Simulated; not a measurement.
# ZnS: rattled cells, part 2 of 2

The task, for ZnS: see what random moves of the atoms cost.

DFT PBE, scalar-relativistic, plane waves, PAW.

## 7. Point rms move = 0.440 Å

Input file input.yaml:

```yaml
crystal:
  lattice:
    - [3.8227020304, 0.0, 0.0]
    - [-1.9113510152, 3.3105570694, 0.0]
    - [0.0, 0.0, 12.52]
  atoms:
    - { symbol: Zn, position: [-0.0568670096, -0.0013787691, -0.0052088689] }
    - { symbol: Zn, position: [0.154846944, 0.2073700981, 0.5180488724] }
    - { symbol: Zn, position: [0.2783925165, 0.551552451, 0.2571222371] }
    - { symbol: Zn, position: [0.7550353035, 0.3390484906, 0.7370637728] }
    - { symbol: S, position: [0.024372169, -0.0578083756, 0.1782874427] }
    - { symbol: S, position: [-0.1296134947, 0.0126192192, 0.6917639115] }
    - { symbol: S, position: [0.3368692337, 0.6112986332, 0.4100041869] }
    - { symbol: S, position: [0.6369643376, 0.3372982526, 0.9629184455] }
basis:
  ecutwfc: 420
kpoints:
  mp_grid: { grid: [12, 12, 4] }
hamiltonian:
  xc: pbe
scf:
  occupations: { method: gaussian, width: 0.05 }
output:
  forces: true
  stress: true
  eigenvalues: true
  write_density: true
  write_potential: true
  elf: true
  volumetric_format: npy
```

Started as:

```sh
$ dft run input.yaml --threads 2 --pin off --max-ram 5120MiB --backend cpu --events-out ev --progress --plain --runs-dir out
```

Output:

```text
[... 34 lines left out ...]
SCF 1 converged in 9 iterations: F = -16882.056782 eV  dr2 = 4.67e-8
SCF converged after 9 iterations
Free energy (F): -16882.056782 eV
Harris-Foulkes:  -16882.056782 eV  (|F-HF|=1.76e-8)
Internal energy: -16882.056779 eV  (E = F + TS)
E sigma→0 (E₀):  -16882.056780 eV
Entropy (-TS):   -0.000003 eV (-0.000 meV/atom)
Fermi energy:    6.828253 eV
--- Per-component energies (eV) ---
  E_band       = -19.603735
  E_kinetic    = 966.813521
  E_local      = -8397.036859  (includes V_loc(G=0)·N_el)
  E_nonlocal   = 2567.961248
  E_hartree    = 3500.642474
  E_xc         = -944.101549
  E_vxc        = -566.187104  (∫ρ·V_xc dr)
  E_paw        = -9704.965948  (= ΣΔE_a)
  E_vpaw       = -1592.440904  (= ΣTr[D̂ρ^β])
  E_aug_tail   = -0.001460  (compensation charges beyond the density's cutoff)
  E_ewald      = -4871.368206
  E_smearing   = -0.000003  (= −TS)
  E_closure    = -0.000000  (closes the sum)
  Σ components = -16882.056782   (vs F -16882.056782, Δ=0.00e0)
--- Forces (eV/Å), atoms counted from 1 ---
  atom   1  Zn     0.90072563     0.02315054     0.90669983
  atom   2  Zn    -0.08571297    -4.60877635     3.08740673
  atom   3  Zn     0.00912845    -0.11613948    -5.87852347
  atom   4  Zn   -15.90100857    15.86327779     9.65640027
  atom   5  S     -0.47570925    -0.53428685     0.55950524
  atom   6  S     16.10895804   -15.79321797    -8.82494987
  atom   7  S      0.07006613     5.22735210     3.05994629
  atom   8  S     -0.62639179    -0.06142444    -2.56652303
  max |Σ_I F_I| component: 6.47e-5 eV/Å
--- Stress (GPa, compression-positive) ---
       18.817701     -17.008478      -6.879437
      -17.008479      25.484249       6.129238
       -6.879436       6.129238      19.263987
  P = ⅓ Tr σ = 21.1886 GPa (211.886 kbar)
--- Band table (eV; the first three rows and the last of 292) ---
  k-point 0: bands = ["-9.7388", "-7.3407", "-6.9869", "-5.5977", "-3.8932", "-3.7198", "-3.6228", "-2.6252", "-2.5701", "-1.8705", "-1.4012", "-1.2840", "-0.9766", "-0.9666", "-0.5817", "-0.4973", "-0.4521", "-0.2232", "-0.0556", "0.0486", "0.1149", "0.1254", "0.1909", "0.2488", "0.5650", "2.2215", "3.0491", "3.0937", "4.0737", "5.0325", "5.3414", "5.5928", "5.7530", "6.0683", "6.4516", "6.7229", "6.9277", "8.2669", "9.3884", "10.2500", "10.7274", "11.2467", "11.4053", "12.3500"]
  k-point 1: bands = ["-9.7388", "-7.3438", "-6.9825", "-5.5990", "-3.8932", "-3.7212", "-3.6229", "-2.6254", "-2.5702", "-1.8693", "-1.4011", "-1.2841", "-0.9766", "-0.9666", "-0.5816", "-0.4971", "-0.4474", "-0.2226", "-0.1103", "0.0448", "0.1115", "0.1268", "0.1909", "0.2487", "0.7508", "1.8538", "2.9862", "3.5365", "4.0728", "5.0080", "5.3491", "5.5913", "5.6556", "5.8548", "6.4311", "6.7165", "7.1284", "8.4075", "9.2862", "10.1882", "10.7442", "11.1376", "11.5251", "12.3453"]
  k-point 2: bands = ["-9.7388", "-7.3469", "-6.9781", "-5.6003", "-3.8932", "-3.7227", "-3.6230", "-2.6256", "-2.5701", "-1.8680", "-1.4010", "-1.2842", "-0.9767", "-0.9666", "-0.5816", "-0.4969", "-0.4420", "-0.2212", "-0.1566", "0.0434", "0.1103", "0.1271", "0.1910", "0.2487", "1.0386", "1.4550", "2.9809", "3.8964", "4.0679", "4.9484", "5.3508", "5.4258", "5.5927", "5.8112", "6.4238", "6.7147", "7.2483", "8.6279", "9.1099", "10.1232", "10.7538", "11.1160", "11.5666", "12.3401"]
  k-point 291: bands = ["-9.0903", "-6.8828", "-6.1924", "-5.1078", "-3.9691", "-3.6479", "-3.3930", "-2.6299", "-2.5845", "-1.8476", "-1.3811", "-1.3286", "-1.0652", "-0.9206", "-0.5598", "-0.3445", "-0.1861", "-0.1201", "-0.1116", "-0.0189", "0.0320", "0.1401", "0.2219", "0.2902", "0.3839", "0.8464", "1.4703", "2.2287", "2.7299", "3.1811", "3.5580", "3.9747", "4.0917", "4.7959", "5.2562", "5.9837", "7.9896", "8.7215", "9.5703", "9.9081", "10.1160", "10.7943", "11.4503", "12.2983"]
```

It took 2.5 min on 2 threads of Arm Neoverse V2, shared host; peak memory 1.4 GiB.

Density in a lattice plane of the grid's cell (edges 3.82 and 12.52 Å, at 0.013 of the third edge), which holds Zn and S.

Values in e/Å³, 12 rows by 6 columns:
```
 0.31  0.15  0.19  0.24  0.19  0.24
 0.04  0.03  0.04  0.06  0.06  0.05
 0.70  0.18  0.08  0.22  0.62  0.99
 1.12  0.30  0.07  0.18  0.88  0.84
 0.35  0.21  0.06  0.04  0.10  0.25
 1.03  0.74  0.14  0.07  0.07  0.19
 0.08  0.08  0.11  0.17  0.13  0.08
 0.03  0.03  0.04  0.06  0.05  0.03
 0.58  0.48  0.17  0.07  0.08  0.25
 0.79  1.04  0.39  0.07  0.10  0.63
 0.47  0.31  0.10  0.04  0.07  0.24
26.69  0.66  0.25  0.31  0.38  7.17
```
Columns run along the first of these edges and rows up along the second, over one cell in 6 and 12 even steps from the bottom left corner. Atoms in the plane (fractional): Zn at (0.94, 0.99), S at (0.87, 0.69).

ELF in the same plane.

Values, 12 rows by 6 columns:
```
0.19 0.19 0.58 0.63 0.41 0.19
0.05 0.03 0.09 0.13 0.09 0.07
0.86 0.58 0.10 0.27 0.61 0.78
0.75 0.68 0.09 0.47 0.83 0.29
0.27 0.16 0.09 0.05 0.29 0.47
0.14 0.15 0.14 0.20 0.12 0.13
0.11 0.11 0.27 0.63 0.48 0.10
0.03 0.02 0.04 0.13 0.08 0.02
0.79 0.75 0.47 0.11 0.16 0.66
0.29 0.61 0.78 0.12 0.28 0.79
0.44 0.53 0.16 0.04 0.09 0.25
0.00 0.16 0.52 0.66 0.31 0.03
```
Columns run along the first of these edges and rows up along the second, over one cell in 6 and 12 even steps from the bottom left corner. Atoms in the plane (fractional): Zn at (0.94, 0.99), S at (0.87, 0.69).

Both are smooth fields of the valence electrons: close to the nuclei they are not physical.

Maxima of ELF outside the ion cores: 0.91 beside S, off the lines to its neighbours, 0.8 Å from S; 0.90 in the shell around S, 0.8 Å from S; 0.90 on the S–Zn line, 0.8 Å from S.

## 8. Point rms move = 0.395 Å

Input file input.yaml:

```yaml
crystal:
  lattice:
    - [3.8227020304, 0.0, 0.0]
    - [-1.9113510152, 3.3105570694, 0.0]
    - [0.0, 0.0, 12.52]
  atoms:
    - { symbol: Zn, position: [0.0116068455, -0.05841415, 0.0090300425] }
    - { symbol: Zn, position: [-0.0058363087, 0.0763606675, 0.5023700237] }
    - { symbol: Zn, position: [0.2532714453, 0.6555605838, 0.2592221401] }
    - { symbol: Zn, position: [0.6270276543, 0.3091314105, 0.7513427166] }
    - { symbol: S, position: [0.0330134045, 0.0303672474, 0.1906375388] }
    - { symbol: S, position: [0.047649116, -0.0619728565, 0.6718962968] }
    - { symbol: S, position: [0.2437443444, 0.7680904377, 0.424735528] }
    - { symbol: S, position: [0.7895234987, 0.2808766597, 0.9407657136] }
basis:
  ecutwfc: 420
kpoints:
  mp_grid: { grid: [12, 12, 4] }
hamiltonian:
  xc: pbe
scf:
  occupations: { method: gaussian, width: 0.05 }
output:
  forces: true
  stress: true
  eigenvalues: true
```

Started as:

```sh
$ dft run input.yaml --threads 2 --pin off --max-ram 5120MiB --backend cpu --events-out ev --progress --plain --runs-dir out
```

Output (excerpt; [...] marks lines left out):

```text
Warning: RAYON_NUM_THREADS=2 ignored (pool sized by the plan → 2); use --threads N
[...]
[... 4 set-up lines as earlier in the session ...]
[...]
Crystal: 8 atoms, lattice volume = 158.444 Å³
Basis set: ecut = 420 eV, 3077 PW (Γ), exchange–correlation on 54×54×180 points (8 copies of the dense FFT grid, shifted against one another)
Bands: 44, of which v1, the nominal top of the filled ones, is band 36 counted from 1 (35 counted from 0)
[... 2 set-up lines as earlier in the session ...]
k-points: 292 of 576 (time reversal used)
[...]
SCF iter   8: F=-16888.689202 eV  HF=-16888.689202 eV  |F-HF|=4.11e-8  |Δ(HF+E_count)|=   2.76e-7  Δρ=4.96e-6  dr2=3.95e-8  ethr=1.39e-10  ⟨swp⟩=5.9  Hψ=57248  notcnv=0
[...]
SCF converged after 8 iterations
Free energy (F): -16888.689202 eV
[...]
E sigma→0 (E₀):  -16888.689202 eV
Fermi energy:    6.790754 eV
[...]
--- Forces (eV/Å), atoms counted from 1 ---
  atom   1  Zn     2.31586124    -1.36669526     0.69990896
  atom   2  Zn    -2.21694142     1.44312308    -0.26519754
  atom   3  Zn     1.29816777    -0.36907913    -1.38715762
  atom   4  Zn     1.31617477     0.26790268     0.66152606
  atom   5  S     -1.23565687     0.09846531    -0.67024392
  atom   6  S     -1.16145331    -0.25622067     1.12969521
  atom   7  S      2.64375162    -1.54475937     1.53617149
  atom   8  S     -2.95991524     1.72726764    -1.70468787
[...]
--- Stress (GPa, compression-positive) ---
        6.272864      -4.959848       1.309373
       -4.959848       2.847914       0.180237
        1.309372       0.180238       8.655640
  P = ⅓ Tr σ = 5.9255 GPa (59.255 kbar)
--- Band table (eV; the first three rows and the last of 292) ---
[...]
```

It took 100 s on 2 threads of Arm Neoverse V2, shared host; peak memory 1.4 GiB.

## 9. rms move = 0.498 Å

Input file input.yaml:

```yaml
crystal:
  lattice:
    - [3.8227020304, 0.0, 0.0]
    - [-1.9113510152, 3.3105570694, 0.0]
    - [0.0, 0.0, 12.52]
  atoms:
    - { symbol: Zn, position: [-0.051483836, 0.1174649388, -0.0089774612] }
    - { symbol: Zn, position: [0.0169695215, 0.0930923069, 0.5181057166] }
    - { symbol: Zn, position: [0.4259363224, 0.6119500881, 0.2389214365] }
    - { symbol: Zn, position: [0.6335450649, 0.425888337, 0.745848905] }
    - { symbol: S, position: [0.041749939, 0.0809800437, 0.200685347] }
    - { symbol: S, position: [-0.1315260635, -0.2544128732, 0.6700534079] }
    - { symbol: S, position: [0.3822379601, 0.6796469159, 0.4460455953] }
    - { symbol: S, position: [0.6825710917, 0.2453902428, 0.9393170529] }
basis:
  ecutwfc: 420
kpoints:
  mp_grid: { grid: [12, 12, 4] }
hamiltonian:
  xc: pbe
scf:
  occupations: { method: gaussian, width: 0.05 }
output:
  forces: true
  stress: true
  eigenvalues: true
```

Started as:

```sh
$ dft run input.yaml --threads 2 --pin off --max-ram 5120MiB --backend cpu --events-out ev --progress --plain --runs-dir out
```

Output (excerpt; [...] marks lines left out):

```text
Warning: RAYON_NUM_THREADS=2 ignored (pool sized by the plan → 2); use --threads N
[...]
[... 4 set-up lines as earlier in the session ...]
[...]
Crystal: 8 atoms, lattice volume = 158.444 Å³
Basis set: ecut = 420 eV, 3077 PW (Γ), exchange–correlation on 54×54×180 points (8 copies of the dense FFT grid, shifted against one another)
Bands: 44, of which v1, the nominal top of the filled ones, is band 36 counted from 1 (35 counted from 0)
[... 2 set-up lines as earlier in the session ...]
k-points: 292 of 576 (time reversal used)
[...]
SCF iter   9: F=-16867.685304 eV  HF=-16867.685304 eV  |F-HF|=4.12e-8  |Δ(HF+E_count)|=   7.35e-7  Δρ=6.14e-6  dr2=7.02e-8  ethr=1.39e-10  ⟨swp⟩=8.8  Hψ=63860  notcnv=0
[...]
SCF converged after 9 iterations
Free energy (F): -16867.685304 eV
[...]
E sigma→0 (E₀):  -16867.685304 eV
Fermi energy:    7.026124 eV
[...]
--- Forces (eV/Å), atoms counted from 1 ---
  atom   1  Zn    36.31329318   -12.03594989    19.13081879
  atom   2  Zn     0.23492454    -0.90386969    -0.95616121
  atom   3  Zn     0.57273447     6.25675203     3.22499834
  atom   4  Zn    -8.84253935   -34.17822268    30.84052861
  atom   5  S     -0.71632642    -6.33963020    -3.37884230
  atom   6  S      9.47857293    34.00662242   -28.81340365
  atom   7  S     -0.39141223     1.06173751    -1.07581080
  atom   8  S    -36.64930658    12.13267493   -18.97220532
[...]
--- Stress (GPa, compression-positive) ---
       49.959439      -1.897229      15.544873
       -1.897229      55.267443     -38.624748
       15.544874     -38.624748      41.042869
  P = ⅓ Tr σ = 48.7566 GPa (487.566 kbar)
--- Band table (eV; the first three rows and the last of 292) ---
[...]
```

Run time: 2 min. Hardware: 2 threads of Arm Neoverse V2, shared host; peak memory 1.4 GiB.

## 10. Point rms move = 0.394 Å

Input file input.yaml:

```yaml
crystal:
  lattice:
    - [4.0920606713, -0.0534685835, -0.0424234593]
    - [-2.0923354872, 3.3394681514, 0.0217762638]
    - [-0.138944052, 0.0021349782, 12.6875982788]
  atoms:
    - { symbol: Zn, position: [0.0313384834, -0.0170733193, 0.0204055683] }
    - { symbol: Zn, position: [-0.011755657, -0.058851694, 0.4803484253] }
    - { symbol: Zn, position: [0.2074429199, 0.5297772344, 0.2275969809] }
    - { symbol: Zn, position: [0.6362652156, 0.3812237942, 0.7699798704] }
    - { symbol: S, position: [0.0863399362, 0.0346195581, 0.1896505564] }
    - { symbol: S, position: [-0.0270281025, 0.0071156403, 0.6925758719] }
    - { symbol: S, position: [0.3479853349, 0.6398547772, 0.4089278776] }
    - { symbol: S, position: [0.7294118694, 0.4833340091, 0.9605148491] }
basis:
  ecutwfc: 420
kpoints:
  mp_grid: { grid: [12, 12, 4] }
hamiltonian:
  xc: pbe
scf:
  occupations: { method: gaussian, width: 0.05 }
output:
  forces: true
  stress: true
  eigenvalues: true
```

Started as:

```sh
$ dft run input.yaml --threads 2 --pin off --max-ram 5120MiB --backend cpu --events-out ev --progress --plain --runs-dir out
```

Output (excerpt; [...] marks lines left out):

```text
[...]
SCF converged after 8 iterations
Free energy (F): -16885.810134 eV
[...]
E sigma→0 (E₀):  -16885.810134 eV
Fermi energy:    5.737082 eV
[...]
--- Forces (eV/Å), atoms counted from 1 ---
  atom   1  Zn     0.94142808     8.47980612     1.93687822
  atom   2  Zn     0.19366345     0.36426086     0.37923891
  atom   3  Zn    -2.62011963     9.55955168     3.46586866
  atom   4  Zn     0.04812004    -0.33125921    -0.38704130
  atom   5  S      2.71665287    -9.28249311    -1.90255692
  atom   6  S      0.15174515     0.52295425    -0.32141210
  atom   7  S     -0.43606432    -0.06060105     1.35242301
  atom   8  S     -0.99544193    -9.25220916    -4.52344382
[...]
--- Stress (GPa, compression-positive) ---
       -3.730266      -2.402092      -0.282317
       -2.402093      25.138566      10.361829
       -0.282316      10.361830       4.776733
  P = ⅓ Tr σ = 8.7283 GPa (87.283 kbar)
--- Band table (eV; the first three rows and the last of 292) ---
[...]
```

Run time: 95 s. Hardware: 2 threads of Arm Neoverse V2, shared host; peak memory 1.5 GiB.

## 11. Results of the scan

The scan, with free energies counted from the undisturbed cell:

| rms move (Å) | ΔE (meV/atom) | largest force (eV/Å) | shortest distance (Å) | pressure (GPa) | gap on the mesh (eV) |
| --- | --- | --- | --- | --- | --- |
| 0.000 | 0.0 | 0.04 | 2.34 | 1.3 | 2.13 |
| 0.108 | 60.9 | 1.58 | 2.18 | 2.2 | 1.85 |
| 0.156 | 99.1 | 1.65 | 2.21 | 0.5 | 1.45 |
| 0.206 | 178.9 | 5.12 | 1.97 | 4.8 | 1.93 |
| 0.394 | 638.1 | 10.50 | 1.80 | 8.7 | 1.33 |
| 0.395 | 278.2 | 3.83 | 2.06 | 5.9 | 1.70 |
| 0.440 | 1107.3 | 24.45 | 1.62 | 21.2 | 0.20 |
| 0.498 | 2903.7 | 46.88 | 1.45 | 48.8 | 0.89 |

## 12. Summary of results

What follows sums up all 2 parts.

| quantity | value |
| --- | --- |
| costliest cell | 2903.7 meV/atom at an rms move of 0.498 Å |

**Reading.** The cost runs from 60.9 to 2903.7 meV/atom. Energy over the square of the rms move lies between 1.8 and 11.7 eV/Å² per atom; a harmonic solid under isotropic random moves would keep it roughly constant, while strain and close contacts change it. The gap on the mesh stays between 0.20 and 2.13 eV. Where forces pass 15 eV/Å atoms stand far too close, the PAW spheres overlap strongly and those numbers are rough.
